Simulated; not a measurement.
# BN: O on a N site, part 3 of 4

What does O on a N site do to the electrons of BN (P6_3/mmc host)? The defect is relaxed in a supercell and its densities are compared with the perfect crystal's.

DFT PBE, scalar-relativistic, plane waves, PAW.

**5. Energy-resolved densities of the defect cell**

The COD entry's cell or inner coordinates are ideal or old and differ from later refinements, so a difference from it is no clean test against experiment.

input.yaml reads:

```yaml
crystal:
  lattice:
    - [3.74736, -2.163539, -6.6357]
    - [3.74736, -2.163539, 6.6357]
    - [-7.49472, -4.327079, 0.0]
  atoms:
    - { symbol: B, position: [0.7604792768, 1.0115105947, 0.8333356346] }
    - { symbol: B, position: [0.2616568904, 0.510328166, 0.8333377378] }
    - { symbol: B, position: [0.4264601271, 0.6784182716, 0.6665448942] }
    - { symbol: B, position: [0.9285722493, 0.1763028438, 0.6665452895] }
    - { symbol: B, position: [0.0948820273, 0.3434524907, 0.4998798113] }
    - { symbol: B, position: [0.5936192896, 0.8447148309, 0.4998758708] }
    - { symbol: B, position: [0.7609449688, 1.0107500339, 0.3333342495] }
    - { symbol: B, position: [0.260898876, 0.5107984591, 0.3333284523] }
    - { symbol: B, position: [0.4282573226, 0.6769755703, 0.1667856967] }
    - { symbol: B, position: [0.9271284912, 0.1781119025, 0.1667869007] }
    - { symbol: B, position: [0.095324149, 0.3431278488, 0.000125328] }
    - { symbol: B, position: [0.5932625244, 0.845187217, 0.0001237759] }
    - { symbol: B, position: [0.5770307786, 0.3266676718, 0.8334253501] }
    - { symbol: B, position: [0.0715348899, 0.8211370898, 0.8334303077] }
    - { symbol: B, position: [0.2342879608, -0.0160347343, 0.6619237825] }
    - { symbol: B, position: [0.7394583722, 0.4889551659, 0.6668154594] }
    - { symbol: B, position: [0.9055266215, 0.6551744749, 0.4998972758] }
    - { symbol: B, position: [0.4057014257, 0.1553009561, 0.499136205] }
    - { symbol: B, position: [0.5725116429, 0.3222488676, 0.3338272079] }
    - { symbol: B, position: [0.0721583602, 0.8217959178, 0.333003638] }
    - { symbol: B, position: [0.2390133929, -0.0112587159, 0.1669402397] }
    - { symbol: B, position: [0.7399163284, 0.4896436855, 0.1676961998] }
    - { symbol: B, position: [0.9060354801, 0.6555984761, 2.91412e-05] }
    - { symbol: B, position: [0.4057202546, 0.1555356497, 0.0049294045] }
    - { symbol: O, position: [0.4067110661, 0.1564543097, 0.8334115196] }
    - { symbol: "N", position: [0.9060247809, 0.6555298183, 0.833419769] }
    - { symbol: "N", position: [0.0741886607, 0.8238412433, 0.6677704667] }
    - { symbol: "N", position: [0.5720133822, 0.3215871434, 0.6671849163] }
    - { symbol: "N", position: [0.7396764289, 0.4892620175, 0.5002224841] }
    - { symbol: "N", position: [0.2406074876, -0.0097037002, 0.5012636855] }
    - { symbol: "N", position: [0.4063108394, 0.1559926399, 0.3332833506] }
    - { symbol: "N", position: [0.9064843924, 0.6561351257, 0.3335828929] }
    - { symbol: "N", position: [0.0728702118, 0.8224828846, 0.1666369001] }
    - { symbol: "N", position: [0.5727212044, 0.3225441664, 0.1656022175] }
    - { symbol: "N", position: [0.7382374989, 0.4878649568, -0.0003393558] }
    - { symbol: "N", position: [0.2397986605, -0.0104560647, -0.0009151311] }
    - { symbol: "N", position: [0.928084734, 0.1763780156, 0.8333279779] }
    - { symbol: "N", position: [0.4265349815, 0.6779250364, 0.8333241547] }
    - { symbol: "N", position: [0.5919844348, 0.8458795415, 0.6667157901] }
    - { symbol: "N", position: [0.0960511281, 0.3418130767, 0.6667172755] }
    - { symbol: "N", position: [0.2604630453, 0.5105935518, 0.5000022298] }
    - { symbol: "N", position: [0.7607596213, 1.0102942976, 0.5000061308] }
    - { symbol: "N", position: [0.927281693, 0.1770463877, 0.3333299349] }
    - { symbol: "N", position: [0.4271811497, 0.677145364, 0.3333300475] }
    - { symbol: "N", position: [0.5937324837, 0.8439659847, 0.1666537596] }
    - { symbol: "N", position: [0.0940624854, 0.3436298253, 0.1666544986] }
    - { symbol: "N", position: [0.2625546513, 0.5085201001, -6.26809e-05] }
    - { symbol: "N", position: [0.7586155535, 1.0124627328, -6.15842e-05] }
magnetization:
  spin_polarized: true
basis:
  ecutwfc: 420
  fft_grid_basis: typed
kpoints:
  mp_grid: { grid: [2, 2, 2] }
hamiltonian:
  xc: pbe
  pseudopotentials: { kind: paw }
scf:
  occupations: { method: gaussian, width: 0.05 }
  n_extra_bands: 18
output:
  forces: true
  stress: false
  eigenvalues: true
  bader: false
  write_density: false
  volumetric_format: npy
  populations: true
  band_densities:
    - { e_range: [-0.25, 0.25] }
    - { e_range: [-1.2, 0.0] }
    - { e_range: [0.0, 1.2] }
  dos:
    e_range: [-30, 8]
    de: 0.02
    method: { smearing: { sigma: 0.03, scheme: gaussian } }
    projected: { site_lists: { B: [B], "N": ["N"], O: [O] } }
checkpoint:
  read: start.run
  write: ck
  compress: false
  write_wavefunctions: false
  write_every: 100000
```

Started as:

```sh
> dft run input.yaml --threads 4 --pin off --max-ram 10240MiB --backend cpu --events-out ev --progress --plain --runs-dir out
```

Standard output, cut to the lines that bear on the results:

```text
Warning: checkpoint.read: spin seed differs: saved 8572b22f5dc6…, current 083a080d8c0e…; the loaded state replaces the seed-built initial guess (but the starting_ns of a DFT+U solve that opens without the state's occupation matrices), so the run may converge into the producing seed's [...]
Warning: RAYON_NUM_THREADS=4 ignored (pool sized by the plan → 4); use --threads N
scf.n_extra_bands = 18 over 97 filled bands (N_el = 193.0): the run solves 115 bands
[...]
Pseudopotentials: kind: paw
Pseudopotential: B, paw, valence charge 3, recommended cutoff 420 eV (normal), B.paw
[...]
    40      N      5.3338    -0.0000
    41      N      5.3338    -0.0000
    42      N      5.3340    -0.0000
    43      N      5.3340    -0.0000
    44      N      5.3338    -0.0000
    45      N      5.3338    -0.0000
    46      N      5.3360    -0.0000
    47      N      5.3360    -0.0000
  spilling = 0.007272 (of n_electrons = 193.000000)
--- Band densities, each state counted as filled ---
  window                                       electrons  max residual (eV)  cut levels
  e_range: [-0.25, 0.25]             0.625000 + 0.625000             4.6e-6           0
  e_range: [-1.2, 0]                 0.500000 + 0.500000             3.8e-6           0
  e_range: [0, 1.2]                  3.875000 + 3.875000             2.9e-4           0
```

It took 8.2 s on 4 threads of Intel Xeon 6975P-C (Granite Rapids), shared host; peak memory 1.8 GiB.

A state near the Fermi level.

- The state is partly localised: about 35 % lies on the atoms within 3.2 Å of the site, which are 25 % of all atoms.
- Its character is B 2p (90 %).
- The perfect supercell's gap is 4.3 eV at this level.

[end of part 3 of 4]
